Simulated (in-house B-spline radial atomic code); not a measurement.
**Md⁷⁰⁺: excited configurations**

Aim: the energies of several excited configurations of Md⁷⁰⁺ above a reference configuration, each from its own self-consistent run.

Method: Dirac-Hartree-Fock, average of configuration, Fermi nucleus, basis-set limit. Code: in-house B-spline radial atomic code version 1.

## (1) The system

```
element       : mendelevium (Z = 101)
charge        : +70
electrons     : 31
configuration : [Ar] 3d10 4s2 4p1
Hamiltonian   : Dirac-Coulomb
nucleus       : Fermi, rms radius 5.892 fm
```

The outer shells:

[Ar] 3d10 4s2 4p1
```
[Ar] core
3d [↑↓][↑↓][↑↓][↑↓][↑↓]
4s [↑↓]
4p [↑ ][  ][  ]
```

The boxes draw the filling by Hund's rule, which heavy ions in jj coupling don't follow; these runs average over all states of the configuration.

The run's settings:

```ini
Z = 101
electrons = 31.0
configuration = [Ar] 3d10 4s2 4p1
hamiltonian = dirac
method = hf
spin_polarised = False
nucleus = fermi
rms_radius = 5.892056891708521
mass_number = 258
atomic_mass = 258.098433634
speed_of_light = 137.035999084
```

From the earlier run of the reference: total energy -31226.046894 hartree. Levels, eight at most:

| orbital | occupation | energy (eV) | <r> (bohr) |
| --- | --- | --- | --- |
| 3s1/2 | 2 | -11951.1 | 0.1250 |
| 3p1/2 | 2 | -11536.3 | 0.1167 |
| 3p3/2 | 4 | -9998.35 | 0.1355 |
| 3d3/2 | 4 | -9393.02 | 0.1161 |
| 3d5/2 | 6 | -9096.98 | 0.1215 |
| 4s1/2 | 2 | -5862.82 | 0.2483 |
| 4p1/2 | 0.333333 | -5694.68 | 0.2425 |
| 4p3/2 | 0.666667 | -5158.74 | 0.2689 |

## (2) [Ar] 3d9 4s2 4p1 8d1

Settings: those of step 1 with these lines changed.

```diff
@@ -2,3 +2,3 @@
 electrons = 31.0
-configuration = [Ar] 3d10 4s2 4p1
+configuration = [Ar] 3d9 4s2 4p1 8d1
 hamiltonian = dirac
```

The program writes no log. Results of the run, from its result record (rounded, main fields):

```text
status: converged
scf [iteration, energy, orbital gradient]:
  - [1, -30797.7635695, 12.9]
  - [2, -30927.9381599, 1.32]
  - [3, -30929.0781956, 0.596]
  - [4, -30929.3079495, 0.268]
  - [5, -30929.3649786, 0.0266]
  - [6, -30929.3656224, 0.000103]
  - [7, -30929.3656224, 2.69e-06]
  - [8, -30929.3656224, 2.29e-08]
energy [hartree]: {"total": -30929.3656224, "kinetic": 41293.751165, "nuclear": -76251.8343666, "coulomb": 4384.47293107, "exact_exchange": -355.755351921}
breit [hartree]: {"gaunt": 54.41164, "retardation": -5.380334, "frequency_dependence": -1.519887}
qed [hartree]: {"self_energy": 51.41249, "uehling": -15.02287, "wichmann_kroll": 0.8799049}
recoil [hartree]: 0.03886596
total_with_corrections [hartree]: -30844.5457998
orbitals [hartree, bohr; first row names the columns]:
  - ["name", "occ", "eps", "<r>"]
  - ["1s1/2", 2.0, -5573.152, 0.011809]
  - ["2s1/2", 2.0, -1231.2761, 0.048509]
  - ["2p1/2", 2.0, -1197.1803, 0.038724]
  - ["2p3/2", 4.0, -969.41542, 0.050128]
  - ["3s1/2", 2.0, -444.77503, 0.12459]
  - ["3p1/2", 2.0, -429.66704, 0.11628]
  - ["3p3/2", 4.0, -372.70239, 0.13497]
  - ["3d3/2", 3.6, -351.20098, 0.11545]
  - ["3d5/2", 5.4, -340.19829, 0.12084]
  - ["4s1/2", 2.0, -218.7746, 0.24673]
  - ["4p1/2", 0.33333, -212.68788, 0.2408]
  - ["4p3/2", 0.66667, -192.66378, 0.26695]
  - ["8d3/2", 0.4, -42.055016, 1.2237]
  - ["8d5/2", 0.6, -41.61964, 1.237]
sum_r [bohr^k]: {"-1": 755.2917, "1": 4.47175, "2": 2.236968}
energy_minus_base [hartree]: 296.681272
energy_minus_base_with_corrections [hartree]: 296.261925
```

It took 0.98 s on 1 thread, shared host.

energy_minus_base is the energy less that of the reference run.

## (3) Configuration [Ar] 3d10 4s1 4p1 7s1

Settings: those of step 2 with these lines changed.

```diff
@@ -2,3 +2,3 @@
 electrons = 31.0
-configuration = [Ar] 3d9 4s2 4p1 8d1
+configuration = [Ar] 3d10 4s1 4p1 7s1
 hamiltonian = dirac
```

Main fields:

```text
status: converged
scf [iteration, energy, orbital gradient]:
  - [1, -30937.61627, 13.8]
  - [2, -31070.1075029, 2.23]
  - [3, -31071.3829964, 0.821]
  - [4, -31071.6373966, 0.288]
  - [5, -31071.6996134, 0.104]
  - [6, -31071.7003635, 0.00532]
  - [7, -31071.7003649, 0.00216]
  - [8, -31071.7003649, 0.000319]
  - [9, -31071.7003649, 2.82e-05]
  - [10, -31071.7003649, 1.45e-06]
  - [11, -31071.7003649, 9.2e-07]
energy [hartree]: {"total": -31071.7003649, "kinetic": 41375.7452894, "nuclear": -76570.1357744, "coulomb": 4485.81708042, "exact_exchange": -363.126960385}
breit [hartree]: {"gaunt": 54.65398, "retardation": -5.412239, "frequency_dependence": -1.525457}
qed [hartree]: {"self_energy": 51.15504, "uehling": -14.94278, "wichmann_kroll": 0.8755382}
recoil [hartree]: 0.03870419
total_with_corrections [hartree]: -30986.8575763
orbitals [hartree, bohr; first row names the columns]:
  - ["name", "occ", "eps", "<r>"]
  - ["1s1/2", 2.0, -5569.0987, 0.011809]
  - ["2s1/2", 2.0, -1226.966, 0.048527]
  - ["2p1/2", 2.0, -1192.9414, 0.038734]
  - ["2p3/2", 4.0, -965.22932, 0.050154]
  - ["3s1/2", 2.0, -441.90325, 0.12499]
  - ["3p1/2", 2.0, -426.81708, 0.11659]
  - ["3p3/2", 4.0, -370.18499, 0.13536]
  - ["3d3/2", 4.0, -348.06969, 0.11592]
  - ["3d5/2", 6.0, -337.15863, 0.12135]
  - ["4s1/2", 1.0, -216.9636, 0.24799]
  - ["4p1/2", 0.33333, -211.12375, 0.24175]
  - ["4p3/2", 0.66667, -191.28522, 0.26813]
  - ["7s1/2", 1.0, -61.80788, 0.87093]
sum_r [bohr^k]: {"-1": 758.4413, "1": 3.993374, "2": 1.334211}
energy_minus_base [hartree]: 154.34653
energy_minus_base_with_corrections [hartree]: 153.950149
```

Wall time 1.1 s (1 thread, shared host).

## (4) Run with [Ne] 3s2 3p5 3d10 4s2 4p2

Settings: those of step 3 with these lines changed.

```diff
@@ -2,3 +2,3 @@
 electrons = 31.0
-configuration = [Ar] 3d10 4s1 4p1 7s1
+configuration = [Ne] 3s2 3p5 3d10 4s2 4p2
 hamiltonian = dirac
```

Main fields:

```text
status: converged
scf [iteration, energy, orbital gradient]:
  - [1, -30902.0905965, 13.9]
  - [2, -31035.3844055, 1.48]
  - [3, -31036.5815493, 0.664]
  - [4, -31036.8218682, 0.297]
  - [5, -31036.8812408, 0.0316]
  - [6, -31036.8819303, 0.000155]
  - [7, -31036.8819303, 3.58e-06]
  - [8, -31036.8819303, 2.82e-08]
energy [hartree]: {"total": -31036.8819303, "kinetic": 41355.1590895, "nuclear": -76523.4515514, "coulomb": 4488.46412591, "exact_exchange": -357.053594377}
breit [hartree]: {"gaunt": 54.27779, "retardation": -5.36933, "frequency_dependence": -1.49463}
qed [hartree]: {"self_energy": 51.319, "uehling": -15.00764, "wichmann_kroll": 0.8788141}
recoil [hartree]: 0.03893827
total_with_corrections [hartree]: -30952.2389839
orbitals [hartree, bohr; first row names the columns]:
  - ["name", "occ", "eps", "<r>"]
  - ["1s1/2", 2.0, -5570.0513, 0.011808]
  - ["2s1/2", 2.0, -1227.4046, 0.048509]
  - ["2p1/2", 2.0, -1193.3576, 0.038748]
  - ["2p3/2", 4.0, -965.5265, 0.050176]
  - ["3s1/2", 2.0, -441.0689, 0.12472]
  - ["3p1/2", 1.6667, -426.41517, 0.11634]
  - ["3p3/2", 3.3333, -369.6549, 0.13506]
  - ["3d3/2", 4.0, -347.52139, 0.11567]
  - ["3d5/2", 6.0, -336.58525, 0.12107]
  - ["4s1/2", 2.0, -216.59609, 0.24748]
  - ["4p1/2", 0.66667, -210.22641, 0.2417]
  - ["4p3/2", 1.3333, -190.33918, 0.26807]
sum_r [bohr^k]: {"-1": 757.9808, "1": 3.494979, "2": 0.6111255}
energy_minus_base [hartree]: 189.164964
energy_minus_base_with_corrections [hartree]: 188.568741
```

Wall time 0.82 s (1 thread, shared host).

Radial density 4πr²n(r) and radial functions P(r) = rR(r):

| r (bohr) | 4πr²n | 3p3/2 | 4p3/2 |
| --- | --- | --- | --- |
| 0.00100 | 38.66 | 0.0170 | 0.0105 |
| 0.00144 | 58.31 | 0.0327 | 0.0202 |
| 0.00206 | 83.81 | 0.0616 | 0.0381 |
| 0.00295 | 114.0 | 0.1147 | 0.0709 |
| 0.00423 | 143.6 | 0.2098 | 0.1295 |
| 0.00606 | 162.8 | 0.3719 | 0.2292 |
| 0.00869 | 162.3 | 0.6326 | 0.3887 |
| 0.0125 | 145.8 | 1.0131 | 0.6189 |
| 0.0179 | 140.5 | 1.4632 | 0.8833 |
| 0.0256 | 168.2 | 1.8066 | 1.0616 |
| 0.0367 | 192.9 | 1.6717 | 0.9078 |
| 0.0526 | 164.1 | 0.6334 | 0.1692 |
| 0.0754 | 148.7 | -1.2300 | -0.9692 |
| 0.108 | 166.1 | -2.7938 | -1.4401 |
| 0.155 | 97.41 | -2.6964 | -0.1100 |
| 0.222 | 37.99 | -1.2971 | 1.9307 |
| 0.318 | 15.19 | -0.2676 | 2.0482 |
| 0.457 | 1.218 | -0.0171 | 0.6907 |
| 0.654 | 0.008330 | -0.0002 | 0.0651 |
| 0.938 | 1.826e-06 | 0.0000 | 0.0011 |

Clear maxima of the radial density (full grid of the record): 0.0073, 0.037, 0.11 bohr.

## (5) Run with [Ar] 3d9 4s2 4p1 8g1

Settings: those of step 4 with these lines changed.

```diff
@@ -2,3 +2,3 @@
 electrons = 31.0
-configuration = [Ne] 3s2 3p5 3d10 4s2 4p2
+configuration = [Ar] 3d9 4s2 4p1 8g1
 hamiltonian = dirac
```

Main fields:

```text
status: converged
scf [iteration, energy, orbital gradient]:
  - [1, -30795.6383845, 12.9]
  - [2, -30926.0174994, 1.32]
  - [3, -30927.136829, 0.596]
  - [4, -30927.3627294, 0.269]
  - [5, -30927.4189433, 0.0263]
  - [6, -30927.4195665, 9.89e-05]
  - [7, -30927.4195665, 2.96e-06]
  - [8, -30927.4195665, 2.34e-08]
energy [hartree]: {"total": -30927.4195665, "kinetic": 41291.1445522, "nuclear": -76247.5439809, "coulomb": 4384.66979199, "exact_exchange": -355.689929774}
breit [hartree]: {"gaunt": 54.39457, "retardation": -5.376815, "frequency_dependence": -1.51982}
qed [hartree]: {"self_energy": 51.41232, "uehling": -15.02303, "wichmann_kroll": 0.8799141}
recoil [hartree]: 0.03888784
total_with_corrections [hartree]: -30842.6135293
orbitals [hartree, bohr; first row names the columns]:
  - ["name", "occ", "eps", "<r>"]
  - ["1s1/2", 2.0, -5573.1965, 0.011809]
  - ["2s1/2", 2.0, -1231.3019, 0.048508]
  - ["2p1/2", 2.0, -1197.2122, 0.038723]
  - ["2p3/2", 4.0, -969.43923, 0.050127]
  - ["3s1/2", 2.0, -444.74816, 0.12458]
  - ["3p1/2", 2.0, -429.64505, 0.11627]
  - ["3p3/2", 4.0, -372.67156, 0.13496]
  - ["3d3/2", 3.6, -351.17982, 0.11544]
  - ["3d5/2", 5.4, -340.17414, 0.12083]
  - ["4s1/2", 2.0, -218.72965, 0.24673]
  - ["4p1/2", 0.33333, -212.64347, 0.24079]
  - ["4p3/2", 0.66667, -192.61993, 0.26695]
  - ["8g7/2", 0.44444, -39.889238, 1.1918]
  - ["8g9/2", 0.55556, -39.814394, 1.1945]
sum_r [bohr^k]: {"-1": 755.2493, "1": 4.433202, "2": 2.145876}
energy_minus_base [hartree]: 298.627328
energy_minus_base_with_corrections [hartree]: 298.194196
```

Run time: 1.3 s. Hardware: 1 thread, shared host.

## (6) Run with [Ne] 3s2 3p5 3d10 4s2 4p1 5d1

Settings: those of step 5 with these lines changed.

```diff
@@ -2,3 +2,3 @@
 electrons = 31.0
-configuration = [Ar] 3d9 4s2 4p1 8g1
+configuration = [Ne] 3s2 3p5 3d10 4s2 4p1 5d1
 hamiltonian = dirac
```

Main fields:

```text
status: converged
scf [iteration, energy, orbital gradient]:
  - [1, -30815.2263423, 14.1]
  - [2, -30949.1343796, 1.48]
  - [3, -30950.5219378, 0.656]
  - [4, -30950.7969805, 0.291]
  - [5, -30950.8635671, 0.0333]
  - [6, -30950.8644494, 0.000178]
  - [7, -30950.8644494, 2.29e-06]
  - [8, -30950.8644494, 3.25e-08]
energy [hartree]: {"total": -30950.8644494, "kinetic": 41241.1684741, "nuclear": -76278.4228537, "coulomb": 4440.96005147, "exact_exchange": -354.570121173}
breit [hartree]: {"gaunt": 54.02068, "retardation": -5.332742, "frequency_dependence": -1.479946}
qed [hartree]: {"self_energy": 51.27726, "uehling": -15.00261, "wichmann_kroll": 0.8784019}
recoil [hartree]: 0.03895108
total_with_corrections [hartree]: -30866.4644543
orbitals [hartree, bohr; first row names the columns]:
  - ["name", "occ", "eps", "<r>"]
  - ["1s1/2", 2.0, -5572.2957, 0.011808]
  - ["2s1/2", 2.0, -1229.1752, 0.048502]
  - ["2p1/2", 2.0, -1195.1939, 0.038742]
  - ["2p3/2", 4.0, -967.26613, 0.050169]
  - ["3s1/2", 2.0, -442.47449, 0.12467]
  - ["3p1/2", 1.6667, -427.82396, 0.11631]
  - ["3p3/2", 3.3333, -371.007, 0.135]
  - ["3d3/2", 4.0, -348.97471, 0.11558]
  - ["3d5/2", 6.0, -338.02129, 0.12098]
  - ["4s1/2", 2.0, -217.28948, 0.24702]
  - ["4p1/2", 0.33333, -211.16963, 0.24116]
  - ["4p3/2", 0.66667, -191.20368, 0.26745]
  - ["5d3/2", 0.4, -112.07078, 0.43345]
  - ["5d5/2", 0.6, -110.18122, 0.4418]
sum_r [bohr^k]: {"-1": 755.5547, "1": 3.671375, "2": 0.751638}
energy_minus_base [hartree]: 275.182445
energy_minus_base_with_corrections [hartree]: 274.343271
```

It took 0.88 s on 1 thread, shared host.

## (7) The excitation energies

| net move | configuration | energy above the reference (eV) | with Breit, QED, recoil (eV) | largest <r> (bohr) |
| --- | --- | --- | --- | --- |
| 4s → 7s | [Ar] 3d10 4s1 4p1 7s1 | 4199.98 | 4189.20 | 0.871 |
| 3p → 4p | [Ne] 3s2 3p5 3d10 4s2 4p2 | 5147.44 | 5131.22 | 0.268 |
| 3p → 5d | [Ne] 3s2 3p5 3d10 4s2 4p1 5d1 | 7488.10 | 7465.26 | 0.442 |
| 3d → 8d | [Ar] 3d9 4s2 4p1 8d1 | 8073.11 | 8061.70 | 1.24 |
| 3d → 8g | [Ar] 3d9 4s2 4p1 8g1 | 8126.06 | 8114.28 | 1.19 |

Quantum defects of the promoted electron, δ = n − ζ/√(−2ε) with ζ = 71 and ε its orbital energy in hartree:

| promotion | δ |
| --- | --- |
| 4s → 7s | 0.614 |
| 3p → 5d | 0.233 |
| 3d → 8d | 0.234 |
| 3d → 8g | 0.047 |

What this shows: The energies run from 4199.98 eV (4s → 7s) to 8126.06 eV (3d → 8g). Of those tabulated, the defect is largest for 7s (0.61) and least for 8g (0.05); at this charge much of the defect is relativistic. Two partly filled shells share a symmetry and can mix in the average, which may lower the energy, for: 4s → 7s; 3p → 4p; 3p → 5d; 3d → 8d. These are averages over configurations, without correlation, not spectroscopic levels.
